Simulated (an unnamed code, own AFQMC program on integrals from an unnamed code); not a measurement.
# GeNH (singlet): quantum Monte Carlo beside coupled cluster at distance Ge1–N2 = 1.999 Å, cc-pVDZ

Aim: compute GeNH (singlet) with auxiliary-field quantum Monte Carlo on the same integrals as coupled cluster, and set the energies side by side.

Computed with the unnamed code, Gaussian basis, and an in-house AFQMC program on its integrals; all values are calculated. Level: cc-pVDZ, frozen cores.

The runs, in order: PBE (unrestricted); r2SCAN (unrestricted); PBE0 (unrestricted); B3LYP (unrestricted); wB97M-V (unrestricted); B2PLYP (unrestricted); CCSD(T) on RHF; CCSDT(Q) on RHF; Phaseless AFQMC, CISD trial on RHF; Phaseless AFQMC, single-determinant trial on RHF; Free-projection AFQMC, CISD trial on RHF; Phaseless AFQMC, CISD trial on RHF; Phaseless AFQMC, first-order trial on RHF; UHF; CCSD(T) on UHF; CCSDT(Q) on UHF; Phaseless AFQMC, single-determinant trial on UHF; Phaseless AFQMC, CISD trial on UHF.

10 further runs of the same task are left out: 10 that didn't finish.

**1. The system**

The geometry derives from a PBE0/def2-TZVP stationary point (not a proven minimum). One bond is set to the value named and the two fragments are kept rigid. No spin-orbit coupling is included. The filled d shell of Ge may be among the frozen orbitals whatever the setting's name suggests; the logs give the count.

3 atoms, charge 0, spin multiplicity 1.

Atoms are counted from 1 here; the program's logs count them from 0.

Bond lengths: Ge1–N2 1.999 Å, N2–H3 1.003 Å. Angles: Ge1–N2–H3 180.0°.

**2. PBE (unrestricted)**

The input, in.yaml:

```yaml
crystal:
  periodic: [false, false, false]
  atoms:
    - {symbol: Ge, position_ang: [0.000000, 0.000000, 1.666894]}
    - {symbol: N, position_ang: [0.000000, 0.000000, -0.332106]}
    - {symbol: H, position_ang: [0.000000, 0.000000, -1.334787]}
basis:
  gaussian: {orbitals: cc-pVDZ}
magnetization: {spin_polarized: true, initial_magnetization: 0}
hamiltonian: {xc: {name: PBE}}
output: {orbitals: {seedname: orbitals}}
```

Launch:

```
dft run in.yaml --threads 1 --pin off --events-out ev --progress --plain --max-ram 1382MiB
```

Output:

```text
Functional definition: PBE
  name "PBE"
  cite "Perdew, Burke & Ernzerhof, Phys. Rev. Lett. 77, 3865 (1996) doi:10.1103/PhysRevLett.77.3865"
  parent pbe
  parameter kappa = 0.804
  parameter beta = 0.06672455060314922
  exchange = pbe_x(kappa = kappa, mu = beta*pi^2/3)
  correlation = pbe_c(beta = beta)
509 factors; integrals over basis functions are off by at most 1.4e-3 eV
mean field evaluation 1: about -57992.6971 eV, gradient 5.8e1 eV
mean field evaluation 2: about -57852.7518 eV, gradient 1.1e2 eV
mean field evaluation 4: about -57993.4590 eV, gradient 5.4e1 eV
mean field evaluation 8: about -58003.0964 eV, gradient 3.2e1 eV
mean field evaluation 16: about -58011.2608 eV, gradient 1.2e0 eV
mean field -58011.44150062 eV, -2131.8811535806 hartree, gradient 2.1e-5 eV, S^2 0.000000; 2 other end points of the search recorded, 0 dependent functions left out
reference -58011.44152518 eV, -2131.8811544831 hartree; 20, 20 occupied and 26, 26 virtual orbitals, 509 factors
Total energy: -58011.44152518 eV, -2131.8811544831 hartree
```

It took 2.5 s on 1 thread of Arm Neoverse N1, shared host.

From the report: ⟨S²⟩ of the determinant 0.000 (pure singlet: 0.00).

**3. r2SCAN (unrestricted)**

in.yaml: that of step 2 with these lines changed.

```diff
@@ -9,3 +9,2 @@
 magnetization: {spin_polarized: true, initial_magnetization: 0}
-hamiltonian: {xc: {name: PBE}}
-output: {orbitals: {seedname: orbitals}}
+hamiltonian: {xc: {name: r2SCAN}}
```

The command is unchanged.

Output, shortened:

```text
Functional definition: r2SCAN
  name "r2SCAN"
  cite "Furness, Kaplan, Ning, Perdew & Sun, J. Phys. Chem. Lett. 11, 8208 (2020) doi:10.1021/acs.jpclett.0c02405"
  cite "Furness, Kaplan, Ning, Perdew & Sun, J. Phys. Chem. Lett. 11, 9248 (2020) doi:10.1021/acs.jpclett.0c03077"
  parent r2scan
[...]
509 factors; integrals over basis functions are off by at most 1.4e-3 eV
[...]
mean field -58020.23539553 eV, -2132.2043232578 hartree, gradient 2.1e-5 eV, S^2 0.296987; 4 other end points of the search recorded, 0 dependent functions left out
reference -58020.23540434 eV, -2132.2043235813 hartree; 20, 20 occupied and 26, 26 virtual orbitals, 509 factors
Total energy: -58020.23540434 eV, -2132.2043235813 hartree
```

Wall time 9.5 s (1 thread of Arm Neoverse N1, shared host).

From the report: ⟨S²⟩ of the determinant 0.297 (pure singlet: 0.00).

**4. PBE0 (unrestricted)**

in.yaml: that of step 3 with these lines changed.

```diff
@@ -9,2 +9,3 @@
 magnetization: {spin_polarized: true, initial_magnetization: 0}
-hamiltonian: {xc: {name: r2SCAN}}
+hamiltonian: {xc: {name: PBE0}}
+output: {orbitals: {seedname: orbitals}}
```

The command is unchanged.

Output, shortened:

```text
Functional definition: PBE0
  name "PBE0"
  cite "Adamo & Barone, J. Chem. Phys. 110, 6158 (1999) doi:10.1063/1.478522"
  cite "Perdew, Burke & Ernzerhof, Phys. Rev. Lett. 77, 3865 (1996) doi:10.1103/PhysRevLett.77.3865"
  parent pbe
[...]
509 factors; integrals over basis functions are off by at most 1.4e-3 eV
[...]
mean field -58012.34895685 eV, -2131.9145019817 hartree, gradient 2.8e-5 eV, S^2 0.362025; 4 other end points of the search recorded, 0 dependent functions left out
reference -58012.34897609 eV, -2131.9145026887 hartree; 20, 20 occupied and 26, 26 virtual orbitals, 509 factors
Total energy: -58012.34897609 eV, -2131.9145026887 hartree
```

It took 6 s on 1 thread of Arm Neoverse N1, shared host.

From the report: ⟨S²⟩ of the determinant 0.362 (pure singlet: 0.00).

**5. B3LYP (unrestricted)**

in.yaml: that of step 4 with these lines changed.

```diff
@@ -9,3 +9,2 @@
 magnetization: {spin_polarized: true, initial_magnetization: 0}
-hamiltonian: {xc: {name: PBE0}}
-output: {orbitals: {seedname: orbitals}}
+hamiltonian: {xc: {name: B3LYP}}
```

Same command.

Output, shortened:

```text
Functional definition: B3LYP
  name "B3LYP"
  cite "Stephens, Devlin, Chabalowski & Frisch, J. Phys. Chem. 98, 11623 (1994) doi:10.1021/j100096a001"
  cite "Becke, Phys. Rev. A 38, 3098 (1988) doi:10.1103/PhysRevA.38.3098"
  cite "Lee, Yang & Parr, Phys. Rev. B 37, 785 (1988) doi:10.1103/PhysRevB.37.785"
  cite "Vosko, Wilk & Nusair, Can. J. Phys. 58, 1200 (1980) doi:10.1139/p80-159"
[...]
509 factors; integrals over basis functions are off by at most 1.4e-3 eV
[...]
mean field -58022.72155228 eV, -2132.2956878330 hartree, gradient 1.1e-5 eV, S^2 0.141153; 4 other end points of the search recorded, 0 dependent functions left out
reference -58022.72172733 eV, -2132.2956942661 hartree; 20, 20 occupied and 26, 26 virtual orbitals, 509 factors
Total energy: -58022.72172733 eV, -2132.2956942661 hartree
```

It took 7 s on 1 thread of Arm Neoverse N1, shared host.

From the report: ⟨S²⟩ of the determinant 0.141 (pure singlet: 0.00).

**6. wB97M-V (unrestricted)**

in.yaml: that of step 5 with these lines changed.

```diff
@@ -9,2 +9,3 @@
 magnetization: {spin_polarized: true, initial_magnetization: 0}
-hamiltonian: {xc: {name: B3LYP}}
+hamiltonian: {xc: {name: wB97M-V}}
+output: {orbitals: {seedname: orbitals}}
```

Same command.

Output, shortened:

```text
Functional definition: wB97M-V
  name "wB97M-V"
  cite "Mardirossian & Head-Gordon, J. Chem. Phys. 144, 214110 (2016) doi:10.1063/1.4952647"
  cite "Becke, J. Chem. Phys. 107, 8554 (1997) doi:10.1063/1.475007"
  cite "Vydrov & Van Voorhis, J. Chem. Phys. 133, 244103 (2010) doi:10.1063/1.3521275"
  # Of w^i u^j: cxij and so on, Table III.
[...]
  gx(w, u) = 1 - cx + cx01*u + cx10*w
  gss(w, u) = css00 + css04*u^4 + css10*w + css20*w^2 + css43*w^4*u^3
  gos(w, u) = cos00 + cos10*w + (cos20 + cos21*u)*w^2 + (cos60 + cos61*u)*w^6
[...]
      + integral(e_c_pw_mod_opposite_spin*gos(b97_w_opposite, b97_u_opposite)) + vv10(b, c)
509 factors; integrals over basis functions are off by at most 1.4e-3 eV
132 factors; integrals over basis functions are off by at most 9.1e-6 eV
[...]
mean field -58017.55948559 eV, -2132.1059853812 hartree, gradient 2.1e-5 eV, S^2 0.238120; 4 other end points of the search recorded, 0 dependent functions left out
reference -58017.55951510 eV, -2132.1059864655 hartree; 20, 20 occupied and 26, 26 virtual orbitals, 509 factors
Total energy: -58017.55951510 eV, -2132.1059864655 hartree
```

It took 27 s on 1 thread of Arm Neoverse N1, shared host.

From the report: ⟨S²⟩ of the determinant 0.238 (pure singlet: 0.00).

**7. B2PLYP (unrestricted)**

in.yaml: that of step 6 with these lines changed.

```diff
@@ -9,3 +9,3 @@
 magnetization: {spin_polarized: true, initial_magnetization: 0}
-hamiltonian: {xc: {name: wB97M-V}}
-output: {orbitals: {seedname: orbitals}}
+hamiltonian: {xc: {name: B2PLYP}}
+correlation: {electrons: outside_noble_gas}
```

The command is unchanged.

Output, shortened:

```text
Functional definition: B2PLYP
  name "B2PLYP"
  cite "Grimme, J. Chem. Phys. 124, 034108 (2006) doi:10.1063/1.2148954"
  cite "Becke, Phys. Rev. A 38, 3098 (1988) doi:10.1103/PhysRevA.38.3098"
  cite "Lee, Yang & Parr, Phys. Rev. B 37, 785 (1988) doi:10.1103/PhysRevB.37.785"
[...]
509 factors; integrals over basis functions are off by at most 1.4e-3 eV
[...]
mean field -58006.30594817 eV, -2131.6924255087 hartree, gradient 2.5e-6 eV, S^2 0.802455; 9 other end points of the search recorded, 0 dependent functions left out
15 core orbitals not correlated: weight in the atoms' cores, before any rotation towards them, 0.999 or more for the frozen orbitals, at most 0.001 for the correlated occupied ones
reference -58006.30606224 eV, -2131.6924297011 hartree; 5, 5 occupied and 26, 26 virtual orbitals, 509 factors
second order -8.34472451 eV of doubles, -0.00000000 eV of singles
Total energy: -58008.55913786 eV, -2131.7752287028 hartree
```

Wall time 18 s (1 thread of Arm Neoverse N1, shared host).

From the report: ⟨S²⟩ of the determinant 0.802 (pure singlet: 0.00). The determinant is far from a pure spin state, so its energy mixes those of several spin states (harmless only where they are near-degenerate, as at dissociation).

**8. CCSD(T) on RHF**

in.yaml: that of step 7 with these lines changed.

```diff
@@ -8,4 +8,3 @@
   gaussian: {orbitals: cc-pVDZ}
-magnetization: {spin_polarized: true, initial_magnetization: 0}
-hamiltonian: {xc: {name: B2PLYP}}
-correlation: {electrons: outside_noble_gas}
+magnetization: {spin_polarized: false}
+correlation: {method: ccsd_t, electrons: outside_noble_gas, hamiltonian_folder: ham}
```

Same command.

Output, shortened:

```text
Functional definition: HF
  name "HF"
  cite "Fock, Z. Phys. 61, 126 (1930) doi:10.1007/BF01340294"
  parent pbe
[...]
509 factors; integrals over basis functions are off by at most 1.4e-3 eV
[...]
mean field -57967.04410955 eV, -2130.2495795524 hartree, gradient 9.8e-7 eV, S^2 0.000000; 4 other end points of the search recorded, 0 dependent functions left out; unrestricted orbitals would lower it
[...]
unrestricted determinant -57968.43702932 eV, -2130.3007684095 hartree, S^2 1.4029
15 core orbitals not correlated: weight in the atoms' cores, before any rotation towards them, 0.999 or more for the frozen orbitals, at most 0.000 for the correlated occupied ones
reference -57967.04410955 eV, -2130.2495795524 hartree; 5, 5 occupied and 26, 26 virtual orbitals, 509 factors
second order -8.33131428 eV of doubles, -0.00000000 eV of singles
cycle   1  -7.08345408 eV  change     1.2e0 eV  update   2.8e-1
[...]
cycle  11  -8.09878296 eV  change    1.7e-6 eV  update   5.0e-6
perturbative correction -0.67743075 eV, -0.0248951210 hartree
Total energy: -57975.82032326 eV, -2130.5720994575 hartree
```

Wall time 7 s (1 thread of Arm Neoverse N1, shared host).

From the report: correlation -8.7762 eV; T1 0.048; largest double amplitude 0.16.

This run also writes the integrals to the folder ham.

**9. CCSDT(Q) on RHF**

in.yaml: that of step 8 with these lines changed.

```diff
@@ -9,2 +9,2 @@
 magnetization: {spin_polarized: false}
-correlation: {method: ccsd_t, electrons: outside_noble_gas, hamiltonian_folder: ham}
+correlation: {method: ccsdt_q, electrons: outside_noble_gas}
```

Same command.

Output, shortened:

```text
Functional definition: HF
  name "HF"
  cite "Fock, Z. Phys. 61, 126 (1930) doi:10.1007/BF01340294"
  parent pbe
[...]
861 factors; integrals over basis functions are off by at most 1.7e-7 eV
[...]
mean field -57967.04423099 eV, -2130.2495840150 hartree, gradient 9.0e-7 eV, S^2 0.000000; 4 other end points of the search recorded, 0 dependent functions left out; unrestricted orbitals would lower it
[...]
unrestricted determinant -57968.43712391 eV, -2130.3007718857 hartree, S^2 1.4029
15 core orbitals not correlated: weight in the atoms' cores, before any rotation towards them, 0.999 or more for the frozen orbitals, at most 0.000 for the correlated occupied ones
reference -57967.04423099 eV, -2130.2495840150 hartree; 5, 5 occupied and 26, 26 virtual orbitals, 861 factors
second order -8.33129468 eV of doubles, -0.00000000 eV of singles
cycle   1  -7.08343278 eV  change     1.2e0 eV  update   3.0e-1
[...]
cycle  17  -8.76654784 eV  change    9.8e-7 eV  update   7.3e-7
perturbative correction -0.10658077 eV, -0.0039167712 hartree
Total energy: -57975.91735960 eV, -2130.5756654771 hartree
```

Wall time 12 s (1 thread of Arm Neoverse N1, shared host).

From the report: correlation -8.8731 eV; T1 0.049; largest double amplitude 0.20.

**10. Phaseless AFQMC, CISD trial on RHF**

It reads the integrals that the CCSD(T) run on this determinant wrote.

Launch:

```
afqmc ham --method phaseless --trial cisd --walkers 100 --populations 1 --least-time 40 --time-step 0.005 --steps-per-block 50 --equilibration-blocks 28 --max-blocks 300 --target-error 0.00038 --factor-cut 1e-05 --seed 7048 --release-times 0.24,0.51,0.99,1.62,2.4 --release-step 0.03 --release-every 4 --taylor-order 6
```

Output:

```text
orbitals 31  electrons 5 5  factors 228 of 509
reference energy -2130.24957955 Eh
CCSD correlation -0.29762468 Eh in 12 cycles, weight of the determinant in the CISD state 0.8049
energy of the start -2130.547204 Eh
 block  time / (1/Eh)  mean weight  energy / Eh
     1     0.250  1.0013  -2130.543628
     2     0.500  0.9994  -2130.547634
     3     0.750  1.0012  -2130.549684
     4     1.000  1.0006  -2130.556946
     5     1.250  1.0001  -2130.562028
     6     1.500  1.0009  -2130.563305
     7     1.750  0.9996  -2130.559421
     8     2.000  1.0016  -2130.562165
     9     2.250  0.9982  -2130.565457
    10     2.500  0.9988  -2130.577118
    17     4.250  0.9994  -2130.569562
    25     6.250  1.0007  -2130.588281
    33     8.250  0.9993  -2130.577048
    41    10.250  1.0009  -2130.573561
    49    12.250  1.0006  -2130.588916
    57    14.250  0.9991  -2130.572308
    65    16.250  1.0005  -2130.560790
    73    18.250  0.9999  -2130.563896
    81    20.250  1.0001  -2130.572735
    89    22.250  1.0020  -2130.576587
    97    24.250  0.9993  -2130.598980
   105    26.250  0.9995  -2130.566162
   113    28.250  1.0005  -2130.573437
   121    30.250  0.9994  -2130.571246
   129    32.250  0.9982  -2130.577427
   137    34.250  1.0005  -2130.561822
   145    36.250  0.9985  -2130.562902
   153    38.250  0.9988  -2130.565228
   161    40.250  0.9982  -2130.568548
   169    42.250  0.9992  -2130.565949
   177    44.250  1.0003  -2130.573664
   185    46.250  1.0007  -2130.570769
   193    48.250  1.0009  -2130.560231
   201    50.250  1.0004  -2130.568233
   209    52.250  0.9997  -2130.576049
   217    54.250  1.0015  -2130.559131
   225    56.250  1.0006  -2130.588599
   233    58.250  1.0002  -2130.572755
   241    60.250  0.9981  -2130.565274
   249    62.250  0.9975  -2130.576412
   257    64.250  1.0001  -2130.577944
   265    66.250  1.0008  -2130.589931
   273    68.250  0.9994  -2130.566169
   281    70.250  0.9998  -2130.573115
   289    72.250  1.0019  -2130.564721
   297    74.250  0.9994  -2130.549754
   305    76.250  1.0006  -2130.575463
   313    78.250  1.0007  -2130.564036
   321    80.250  1.0020  -2130.570290
blocks merged  error / Eh  count
     1  0.000712  300
     2  0.000869  150
     4  0.001083  75
     8  0.001133  37
    16  0.001214  18
    32  0.001184  9
released: time / (1/Eh)  energy / Eh  error  mean overlap
  0.24  -2130.571573  0.000965  0.9901
  0.51  -2130.573149  0.001043  0.9847
  0.99  -2130.572815  0.001058  0.9928
  1.62  -2130.573535  0.001152  1.0039
  2.40  -2130.576544  0.001944  0.9755
energy -2130.571626 +/- 0.001214 Eh
```

Energy -57975.8074 ± 0.0330 eV. The run doesn't count as converged. Caveats: constraint bias not in the error; error above the target.

**11. Phaseless AFQMC, single-determinant trial on RHF**

It reads the integrals that the CCSD(T) run on this determinant wrote.

Launch:

```
afqmc ham --method phaseless --trial hf --walkers 200 --populations 1 --least-time 40 --time-step 0.005 --steps-per-block 20 --equilibration-blocks 112 --max-blocks 600 --target-error 0.00114 --factor-cut 1e-05 --seed 7454 --taylor-order 6
```

Output:

```text
orbitals 31  electrons 5 5  factors 228 of 509
reference energy -2130.24957955 Eh
CCSD correlation -0.29762468 Eh in 12 cycles, weight of the determinant in the CISD state 0.8049
energy of the start -2130.249579 Eh
 block  time / (1/Eh)  mean weight  energy / Eh
     1     0.100  0.9992  -2130.312996
     2     0.200  1.0016  -2130.362447
     3     0.300  1.0029  -2130.387003
     4     0.400  1.0030  -2130.408769
     5     0.500  1.0024  -2130.432225
     6     0.600  1.0011  -2130.461149
     7     0.700  1.0018  -2130.473872
     8     0.800  1.0019  -2130.493181
     9     0.900  0.9991  -2130.480836
    10     1.000  1.0012  -2130.502170
    18     1.800  0.9987  -2130.543871
    35     3.500  1.0000  -2130.508846
    52     5.200  1.0001  -2130.543266
    69     6.900  0.9999  -2130.571677
    86     8.600  0.9991  -2130.580113
   103    10.300  0.9995  -2130.538568
   120    12.000  1.0008  -2130.534281
   137    13.700  1.0008  -2130.519174
   154    15.400  0.9997  -2130.529302
   171    17.100  0.9989  -2130.503454
   188    18.800  0.9999  -2130.556837
   205    20.500  0.9983  -2130.514426
   222    22.200  0.9996  -2130.562012
   239    23.900  1.0020  -2130.561095
   256    25.600  0.9995  -2130.593487
   273    27.300  1.0000  -2130.536967
   290    29.000  0.9997  -2130.552538
   307    30.700  0.9985  -2130.572859
   324    32.400  1.0004  -2130.566915
   341    34.100  1.0000  -2130.547652
   358    35.800  1.0004  -2130.585247
   375    37.500  1.0004  -2130.555698
   392    39.200  1.0009  -2130.579925
   409    40.900  1.0001  -2130.585499
   426    42.600  0.9984  -2130.523716
   443    44.300  1.0006  -2130.581059
   460    46.000  1.0000  -2130.568280
   477    47.700  0.9998  -2130.559527
   494    49.400  0.9961  -2130.569615
   511    51.100  1.0017  -2130.589582
   528    52.800  1.0005  -2130.545330
   545    54.500  1.0011  -2130.602313
   562    56.200  1.0004  -2130.539957
   579    57.900  1.0004  -2130.637854
   596    59.600  1.0003  -2130.582278
   613    61.300  1.0008  -2130.600668
   630    63.000  0.9986  -2130.532044
   647    64.700  0.9996  -2130.534784
   664    66.400  0.9990  -2130.525525
   681    68.100  1.0001  -2130.576610
   698    69.800  1.0016  -2130.561388
blocks merged  error / Eh  count
     1  0.001410  600
     2  0.001820  300
     4  0.002358  150
     8  0.003035  75
    16  0.003369  37
    32  0.004148  18
    64  0.005395  9
energy -2130.562481 +/- 0.004148 Eh
```

Energy -57975.5586 ± 0.1129 eV. The run doesn't count as converged. Caveats: constraint bias not in the error; error above the target. The error still grows with block length (0.0917 to 0.1468 eV), so the bar may be too small.

**12. Free-projection AFQMC, CISD trial on RHF**

It reads the integrals that the CCSD(T) run on this determinant wrote.

Launch:

```
afqmc ham --method free --trial cisd --walkers 100 --time-step 0.03 --max-blocks 80 --target-error 0.00038 --factor-cut 1e-05 --seed 6118 --times 0,0.21,0.42,0.81,1.2,1.8,2.4,3 --taylor-order 8
```

Output:

```text
orbitals 31  electrons 5 5  factors 228 of 509
reference energy -2130.24957955 Eh
CCSD correlation -0.29762468 Eh in 12 cycles, weight of the determinant in the CISD state 0.8049
repeat  energy at the last time / Eh  error
    10  -2130.571956  0.006687
    20  -2130.570680  0.003819
    30  -2130.572511  0.003428
    40  -2130.573096  0.002658
    50  -2130.573118  0.002351
    60  -2130.573118  0.002216
    70  -2130.573849  0.001991
    80  -2130.573639  0.001816
time / (1/Eh)  energy / Eh  error  mean overlap
  0.00  -2130.548064  0.000888  1.2415
  0.21  -2130.556502  0.000802  1.2381
  0.42  -2130.562387  0.000841  1.2346
  0.81  -2130.566369  0.000844  1.2432
  1.20  -2130.569647  0.000821  1.2501
  1.80  -2130.570274  0.001190  1.2721
  2.40  -2130.572294  0.001395  1.2768
  3.00  -2130.573639  0.001816  1.2806
energy -2130.573639 +/- 0.001816 Eh
```

Energy -57975.8622 ± 0.0494 eV. The run doesn't count as converged. Caveats: remainder of the start not in the error; error above the target.

(Part 1 of 2 ends here.)
